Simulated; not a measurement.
# TaO2: the cost of one run

Computed with an electronic-structure code (DFT PBE, scalar-relativistic, plane waves, PAW, unless a step's input says otherwise).

### 1 The system as given

Symmetry: P4_2/mnm, No. 136, tetragonal system. The conventional cell has a = 5.007 Å, b = 5.007 Å, c = 2.876 Å, α = 90.00°, β = 90.00°, γ = 90.00°. Ta (site symmetry mmm) is surrounded by 6 O at 2.02 to 2.09 Å. Around O (site symmetry m2m) lie 3 Ta at 2.02 to 2.09 Å.

Structure file:

```xyz
48
Lattice="5.0071 -5.0071 -2.8761 -5.0071 -5.0071 2.8761 -5.0071 5.0071 -8.6283" Properties=species:S:1:pos:R:3 pbc="T T T"
Ta    0.0000    0.0000  -10.0664
Ta    0.0000    0.0000   -7.1903
Ta   -5.0071    0.0000   -7.1903
Ta    0.0000    0.0000   -4.3142
Ta    0.0000    0.0000   -1.4381
Ta   -5.0071    0.0000   -4.3142
Ta    0.0000   -5.0071   -4.3142
Ta    0.0000   -5.0071   -1.4381
Ta   -2.5036    2.5036   -8.6283
Ta   -2.5036    2.5036   -5.7522
Ta    2.5036   -2.5036   -5.7522
Ta   -2.5036   -2.5036   -8.6283
Ta   -2.5036   -2.5036   -5.7522
Ta    2.5036   -2.5036   -2.8761
Ta   -2.5036   -2.5036   -2.8761
Ta   -2.5036   -2.5036    0.0000
O    -1.4284    1.4284  -10.0664
O    -1.4284    1.4284   -7.1903
O    -6.4356    1.4284   -7.1903
O    -1.4284    1.4284   -4.3142
O     3.5787   -3.5787   -4.3142
O    -1.4284   -3.5787   -7.1903
O    -1.4284   -3.5787   -4.3142
O    -1.4284   -3.5787   -1.4381
O    -3.5787    3.5787   -7.1903
O     1.4284   -1.4284   -7.1903
O    -3.5787   -1.4284   -7.1903
O     1.4284   -1.4284   -4.3142
O     1.4284   -1.4284   -1.4381
O    -3.5787   -1.4284   -4.3142
O    -3.5787   -1.4284   -1.4381
O     1.4284   -6.4356   -1.4381
O    -3.9320   -3.9320   -8.6283
O    -3.9320   -3.9320   -5.7522
O    -3.9320    1.0752   -8.6283
O    -3.9320   -3.9320   -2.8761
O    -3.9320   -3.9320    0.0000
O    -3.9320    1.0752   -5.7522
O     1.0752   -3.9320   -5.7522
O     1.0752   -3.9320   -2.8761
O    -6.0823   -1.0752   -5.7522
O    -6.0823   -1.0752   -2.8761
O    -1.0752   -6.0823   -2.8761
O    -1.0752   -1.0752   -8.6283
O    -1.0752   -1.0752   -5.7522
O    -1.0752   -6.0823    0.0000
O    -1.0752   -1.0752   -2.8761
O    -1.0752   -1.0752    0.0000
```

The runs take a perfect supercell of 48 atoms; the defect goes to fractional position (0.661, 0.000, 0.946).

### 2 The perfect supercell

Contents of input.yaml:

```yaml
crystal:
  lattice:
    - [5.007146, -5.007146, -2.876101]
    - [-5.007146, -5.007146, 2.876101]
    - [-5.007146, 5.007146, -8.628303]
  atoms:
    - { symbol: Ta, position: [0.875, 0.0, 0.875] }
    - { symbol: Ta, position: [0.625, 0.0, 0.625] }
    - { symbol: Ta, position: [0.375, 0.5, 0.875] }
    - { symbol: Ta, position: [0.375, 0.0, 0.375] }
    - { symbol: Ta, position: [0.125, 0.0, 0.125] }
    - { symbol: Ta, position: [0.125, 0.5, 0.625] }
    - { symbol: Ta, position: [0.875, 0.5, 0.375] }
    - { symbol: Ta, position: [0.625, 0.5, 0.125] }
    - { symbol: Ta, position: [0.375, 0.0, 0.875] }
    - { symbol: Ta, position: [0.125, 0.0, 0.625] }
    - { symbol: Ta, position: [0.875, 0.0, 0.375] }
    - { symbol: Ta, position: [0.875, 0.5, 0.875] }
    - { symbol: Ta, position: [0.625, 0.5, 0.625] }
    - { symbol: Ta, position: [0.625, 0.0, 0.125] }
    - { symbol: Ta, position: [0.375, 0.5, 0.375] }
    - { symbol: Ta, position: [0.125, 0.5, 0.125] }
    - { symbol: O, position: [0.661043, 0.0, 0.946319] }
    - { symbol: O, position: [0.411043, 0.0, 0.696319] }
    - { symbol: O, position: [0.161043, 0.5, 0.946319] }
    - { symbol: O, position: [0.161043, 0.0, 0.446319] }
    - { symbol: O, position: [0.911043, 0.0, 0.196319] }
    - { symbol: O, position: [0.911043, 0.5, 0.696319] }
    - { symbol: O, position: [0.661043, 0.5, 0.446319] }
    - { symbol: O, position: [0.411043, 0.5, 0.196319] }
    - { symbol: O, position: [0.088957, 0.0, 0.803681] }
    - { symbol: O, position: [0.838957, 0.0, 0.553681] }
    - { symbol: O, position: [0.588957, 0.5, 0.803681] }
    - { symbol: O, position: [0.588957, 0.0, 0.303681] }
    - { symbol: O, position: [0.338957, 0.0, 0.053681] }
    - { symbol: O, position: [0.338957, 0.5, 0.553681] }
    - { symbol: O, position: [0.088957, 0.5, 0.303681] }
    - { symbol: O, position: [0.838957, 0.5, 0.053681] }
    - { symbol: O, position: [0.946319, 0.785276, 0.946319] }
    - { symbol: O, position: [0.696319, 0.785276, 0.696319] }
    - { symbol: O, position: [0.446319, 0.285276, 0.946319] }
    - { symbol: O, position: [0.446319, 0.785276, 0.446319] }
    - { symbol: O, position: [0.196319, 0.785276, 0.196319] }
    - { symbol: O, position: [0.196319, 0.285276, 0.696319] }
    - { symbol: O, position: [0.946319, 0.285276, 0.446319] }
    - { symbol: O, position: [0.696319, 0.285276, 0.196319] }
    - { symbol: O, position: [0.303681, 0.714724, 0.803681] }
    - { symbol: O, position: [0.053681, 0.714724, 0.553681] }
    - { symbol: O, position: [0.803681, 0.714724, 0.303681] }
    - { symbol: O, position: [0.803681, 0.214724, 0.803681] }
    - { symbol: O, position: [0.553681, 0.214724, 0.553681] }
    - { symbol: O, position: [0.553681, 0.714724, 0.053681] }
    - { symbol: O, position: [0.303681, 0.214724, 0.303681] }
    - { symbol: O, position: [0.053681, 0.214724, 0.053681] }
basis:
  ecutwfc: 420
  fft_grid_basis: typed
kpoints:
  mp_grid: { grid: [2, 2, 2] }
hamiltonian:
  xc: pbe
  pseudopotentials: { kind: paw }
scf:
  occupations: { method: gaussian, width: 0.05 }
output:
  forces: true
  stress: false
  eigenvalues: true
  bader: false
  write_density: true
  volumetric_format: npy
```

Run with:

```bash
$ dft run input.yaml --threads 4 --pin off --max-ram 10240MiB --backend cpu --events-out ev --progress --plain --runs-dir out
```

**Question.** How long does this run take on 4 threads of Arm Neoverse V1, shared host, and how much memory does it need?

About 14 s, with a peak of 3 GiB.
